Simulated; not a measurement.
# Cr3SnN (Pm-3m): reference runs, part 2 of 2

Earlier steps stand in the parts before.

## Step 3: Single point, PBEsol, collinear spin, ferromagnetic start (atoms moved at random, drawn with an rms of 0.05 Å)

input.yaml reads:

```yaml
crystal:
  lattice:
    - [3.936886, 0.0, 0.0]
    - [0.0, 3.936886, 0.0]
    - [0.0, 0.0, 3.936886]
  atoms:
    - { symbol: Sn, position: [0.000486, -0.007234, -0.006765] }
    - { symbol: Cr, position: [0.499975, 0.501753, -0.009341], spin: 3.0 }
    - { symbol: Cr, position: [0.004981, 0.508786, 0.496115], spin: 3.0 }
    - { symbol: Cr, position: [0.492334, -0.000366, 0.491999], spin: 3.0 }
    - { symbol: "N", position: [0.506996, 0.48452, 0.509123] }
hamiltonian:
  xc: pbesol
  pseudopotentials: { kind: paw }
magnetization:
  spin_polarized: true
kpoints:
  mp_grid: { grid: [7, 7, 7] }
scf:
  occupations: { method: fermi_dirac, width: 0.05 }
output:
  forces: true
  stress: true
  eigenvalues: true
```

Potentials or basis: built-in PAW.

Command:

```
dft run input.yaml --threads 2 --pin off --max-ram 5632MiB --backend cpu --events-out ev --progress --plain --runs-dir out
```

Standard output:

```text
Warning: RAYON_NUM_THREADS=2 ignored (pool sized by the plan → 2); use --threads N
Engine: dft, aarch64-unknown-linux-gnu
Pseudopotentials: kind: paw
Pseudopotential: Sn, paw, valence charge 14, recommended cutoff 420 eV (normal), Sn.paw
Pseudopotential: Cr, paw, valence charge 14, recommended cutoff 420 eV (normal), Cr.paw
Pseudopotential: N, paw, valence charge 5, recommended cutoff 420 eV (normal), N.paw
Functional definition: PBEsol
  exchange = pbesol_x
  correlation = pbesol_c
Crystal: 5 atoms, lattice volume = 61.018 Å³
Basis set: ecut = 420 eV, 1213 PW (Γ), exchange–correlation on 54×54×54 points (8 copies of the dense FFT grid, shifted against one another)
Bands: 42, of which v1, the nominal top of the filled ones, is band 31 counted from 1 (30 counted from 0)
Symmetry: 1 space group operations
Space group: P1 (ITA 1), of the structure as read, at distance tolerance 3.9e-5 Å
Magnetic group: BNS 1.1 (UNI 1), of the structure as read, at distance tolerance 3.9e-5 Å
k-points: 172 of 343 (time reversal used)
Non-local potential: Sn, projectors of the file, l = 0: 2, l = 1: 2, l = 2: 2, l = 3: 2
Non-local potential: Cr, projectors of the file, l = 0: 3, l = 1: 2, l = 2: 3, l = 3: 1
Non-local potential: N, projectors of the file, l = 0: 2, l = 1: 2, l = 2: 1
PAW form: soft (Blöchl's): semilocal exchange-correlation on the pseudo side does not see the compensation charge
PAW frozen core: Sn, regenerated for the run's functional, and the local potential with it (the file was generated under x = pbe(κ = 0.804, μ = 0.2195149727645171), c = pbe(β = 0.06672455060314922))
PAW frozen core: Cr, regenerated for the run's functional, and the local potential with it (the file was generated under x = pbe(κ = 0.804, μ = 0.2195149727645171), c = pbe(β = 0.06672455060314922))
PAW frozen core: N, regenerated for the run's functional, and the local potential with it (the file was generated under x = pbe(κ = 0.804, μ = 0.2195149727645171), c = pbe(β = 0.06672455060314922))
PAW one-centre angular grid: Sn, 590 points (default); XC on 64 Gauss nodes
PAW one-centre angular grid: Cr, 590 points (default); XC on 64 Gauss nodes
PAW one-centre angular grid: N, 110 points (default); XC on 64 Gauss nodes
Initial density: superposition of atomic densities (chi_scale 0.1, normalization cell, long waves kept (reshape's long-wave potential 0.02 eV rms))
Starting moments: Σ|m| = 9 μB on 3 of 5 sites
Initial wavefunctions: pseudopotential atomic-orbital guess
Functional: x = pbesol(κ = 0.804, μ = 0.12345679012345678), c = pbesol(β = 0.046)
SCF iter   1: F=—  HF=-16383.595961 eV  |F-HF|=—  |Δ(HF+E_count)|=         —  Δρ=2.08e-1 (↑2.08e-1 ↓8.33e-2)  dr2=1.45e1  dr2_m=1.08e1  M=1.796 μB ∫|m|=2.078 μB  β_m=0.30  ethr=3.10e-3  ⟨swp⟩=6.1  Hψ=48705  notcnv=0  defer=7
Mixer restart at iter 1: flushing history
[... 31 lines left out ...]
SCF iter  31: F=-16376.829041 eV  HF=-16376.829042 eV  |F-HF|=2.50e-7  |Δ(HF+E_count)|=   1.06e-7  Δρ=2.19e-5 (↑2.19e-5 ↓1.18e-5)  dr2=3.39e-7  dr2_m=8.44e-8  M=0.610 μB ∫|m|=4.048 μB  β_m=0.82  ethr=6.66e-9  ⟨swp⟩=2.1  Hψ=19940  notcnv=0  defer=572
SCF iter  32: F=-16376.829041 eV  HF=-16376.829041 eV  |F-HF|=1.53e-7  |Δ(HF+E_count)|=   2.40e-8  Δρ=1.88e-5 (↑1.49e-5 ↓1.88e-5)  dr2=2.13e-7  dr2_m=1.17e-7  M=0.609 μB ∫|m|=4.047 μB  β_m=0.91  ethr=5.55e-10  ⟨swp⟩=2.0  Hψ=21508  notcnv=0  defer=572
SCF iter  33: F=-16376.829041 eV  HF=-16376.829041 eV  |F-HF|=1.82e-8  |Δ(HF+E_count)|=   1.32e-9  Δρ=8.88e-6 (↑7.15e-6 ↓8.88e-6)  dr2=1.29e-8  dr2_m=3.30e-8  M=0.609 μB ∫|m|=4.047 μB  β_m=0.82  ethr=3.50e-10  ⟨swp⟩=2.0  Hψ=23426  notcnv=0  defer=572
SCF iter  34: F=-16376.829041 eV  HF=-16376.829041 eV  |F-HF|=5.16e-8  |Δ(HF+E_count)|=   5.29e-9  Δρ=4.76e-6 (↑3.63e-6 ↓4.76e-6)  dr2=5.46e-8  dr2_m=1.11e-9  M=0.609 μB ∫|m|=4.047 μB  ethr=2.12e-11  ⟨swp⟩=7.0  Hψ=49648  notcnv=0
SCF 1 converged in 34 iterations: F = -16376.829041 eV  dr2 = 5.46e-8
at 8 of the mixer's solves, the last at iteration 18, it left a direction of its history that read negative out of its fit and stepped the other way along it
WARN: the starting moments were not kept: 1 of 3 ended reversed and 2 kept their direction, counting a site from 0.1 μB. The largest reversed, site 2 (counted from 0, in the order of the report's site_moments_mub), started with +3.0 μB and closes at -1.3e0 μB in its sphere. The net magnetisation is 6.0e-1 μB in size, at most 0.1 of the 9 μB that the starting moments add up to as vectors. The SCF closed on another magnetic arrangement than the starting moments describe; that does not show which of the two is lower. To try another start: change the starting moments (crystal.atoms[].spin, magnetization.per_species, magnetization.initial_magnetization, or on a non-collinear deck that types none of these the spinor_matrix: blocks that start its atoms; where the total moment is fixed, keep their sum and leave initial_magnetization as it is; typed ones take the place of any that the run laid by itself, positive ones on a crystal's lanthanoids without a Hubbard term where scf.initial_density.shell_occupations: [] is typed); see also scf.mixing.spin_hold.
SCF converged after 34 iterations
Magnetization: 0.6085 μB (30.8043 up, 30.1957 down)
Absolute magnetization: 4.0502 μB (∫|ρ↑−ρ↓|, with the PAW one-centre terms)
Spin contamination: 1.1672 ħ² per cell (⟨S²⟩ above its minimum at these occupations)
Per-site moments (μB) at R_I (Å): [(-0.015118683946420729, 1.1267384940274283), (0.868736966723846, 0.7825815148829619), (-1.2940456858301856, 0.8099455269845759), (0.9043443526824404, 0.7882886973440739), (-0.01813528162818151, 0.7825815148829619)]
Free energy (F): -16376.829041 eV
Harris-Foulkes:  -16376.829041 eV  (|F-HF|=5.16e-8)
Internal energy: -16376.776726 eV  (E = F + TS)
E sigma→0 (E₀):  -16376.802884 eV
Entropy (-TS):   -0.052316 eV (-10.463 meV/atom)
Fermi energy:    17.523624 eV
--- Per-component energies (eV) ---
  E_band       = -464.507555
  E_kinetic    = 1355.926516
  E_local      = -4652.603482  (includes V_loc(G=0)·N_el)
  E_nonlocal   = 261.729672
  E_hartree    = 2190.460010
  E_xc         = -855.839719
  E_vxc        = -707.785567  (∫ρ·V_xc dr)
  E_paw        = -7697.135429  (= ΣΔE_a)
  E_vpaw       = -1102.693212  (= ΣTr[D̂ρ^β])
  E_aug_tail   = 0.001156  (compensation charges beyond the density's cutoff)
  E_ewald      = -6980.108387
  E_core_change = 0.792937  (= ΣΔE_core)
  E_smearing   = -0.052316  (= −TS)
  E_closure    = 0.000000  (closes the sum)
  Σ components = -16376.829041   (vs F -16376.829041, Δ=0.00e0)
--- Forces (eV/Å), atoms counted from 1 ---
  atom   1  Sn    -0.09923251     0.38283943     0.10323511
  atom   2  Cr     0.10423346    -0.24606622     0.72711729
  atom   3  Cr    -0.01677245    -0.26291383    -0.03769540
  atom   4  Cr     0.15846903    -0.53459762     0.03680621
  atom   5  N     -0.14670456     0.66073303    -0.82946513
  max |Σ_I F_I| component: 7.03e-6 eV/Å
--- Stress (GPa, compression-positive) ---
       -6.454601       0.059711      -0.004855
        0.059711      -5.222744       0.258118
       -0.004855       0.258118      -4.826038
  P = ⅓ Tr σ = -5.5011 GPa (-55.011 kbar)
--- Band table (eV; the first three rows and the last of 344) ---
  k-point 0 ↑: bands = ["-54.3909", "-54.3395", "-53.0301", "-25.9752", "-25.9683", "-25.9484", "-25.8810", "-25.7591", "-25.7522", "-24.7671", "-24.4504", "-24.4470", "-3.8412", "-3.8227", "-3.8206", "-3.8201", "-3.8188", "0.5831", "7.3604", "12.6633", "12.6954", "12.7650", "14.5621", "14.7939", "14.8213", "14.8744", "14.9369", "17.0813", "17.1021", "17.4966", "18.0189", "18.1671", "18.3463", "18.5420", "18.5500", "18.8606", "19.0345", "19.4008", "19.4329", "20.6420", "24.2977", "24.5152"]
  k-point 1 ↑: bands = ["-54.3887", "-54.3416", "-53.0302", "-25.9664", "-25.9593", "-25.9450", "-25.8828", "-25.7695", "-25.7611", "-24.7688", "-24.4519", "-24.4481", "-3.8344", "-3.8214", "-3.8191", "-3.8182", "-3.8165", "0.6855", "7.4864", "12.2273", "12.5827", "12.6369", "14.4614", "14.7615", "14.8021", "14.8919", "14.9230", "16.9731", "17.0289", "17.0465", "17.6192", "18.0658", "18.7396", "18.7696", "18.8983", "19.0167", "19.3437", "19.4383", "19.5240", "20.8729", "24.3101", "24.7478"]
  k-point 2 ↑: bands = ["-54.3828", "-54.3473", "-53.0303", "-25.9429", "-25.9371", "-25.9339", "-25.8878", "-25.7975", "-25.7849", "-24.7727", "-24.4568", "-24.4490", "-3.8233", "-3.8187", "-3.8177", "-3.8157", "-3.8029", "0.9316", "7.7772", "11.4488", "12.3888", "12.4479", "13.4465", "14.6277", "14.7548", "15.0290", "15.1783", "16.7238", "16.8174", "17.1705", "17.4506", "17.9959", "18.6040", "18.7159", "18.7838", "19.3893", "19.5440", "20.3203", "20.6310", "21.0272", "24.2463", "25.3110"]
  k-point 171 ↓: bands = ["-54.6274", "-53.2684", "-53.2241", "-26.1592", "-26.1504", "-26.1143", "-25.0574", "-25.0055", "-24.7373", "-24.6874", "-24.6127", "-24.5685", "-3.8334", "-3.8187", "-3.8170", "-3.8141", "-3.7848", "1.3385", "8.2556", "10.9859", "11.5064", "11.8357", "12.9217", "14.2654", "14.5416", "15.7280", "15.7913", "16.5267", "17.0826", "17.2686", "17.9003", "18.2266", "18.4156", "18.6708", "18.8643", "19.7808", "19.8244", "20.7916", "21.6372", "22.3107", "23.8750", "24.6947"]
```

Wall time 5.6 min (2 threads of Arm Neoverse N1, shared host); peak memory 0.83 GiB.

What came out:

```yaml
Free_energy: -16376.8290 eV
Pressure: -5.5 GPa
Largest_force: 1.071 eV/Å
Band_gap_on_the_k_mesh: none (metal or under the smearing width)
Net_moment: 0.61 μB per cell
Absolute_moment: 4.05 μB per cell
Site_moments: Sn -0.02; Cr +0.87, -1.29, +0.90; N -0.02 μB
```

Forces on the atoms (eV/Å):
```
Sn  -0.099  0.383  0.103
Cr   0.104 -0.246  0.727
Cr  -0.017 -0.263 -0.038
Cr   0.158 -0.535  0.037
N   -0.147  0.661 -0.829
```

Caveat: the PAW data sets come from PBE, with cores solved anew for the run's functional, which leaves a small shift of forces and pressure; the starting moments weren't kept.
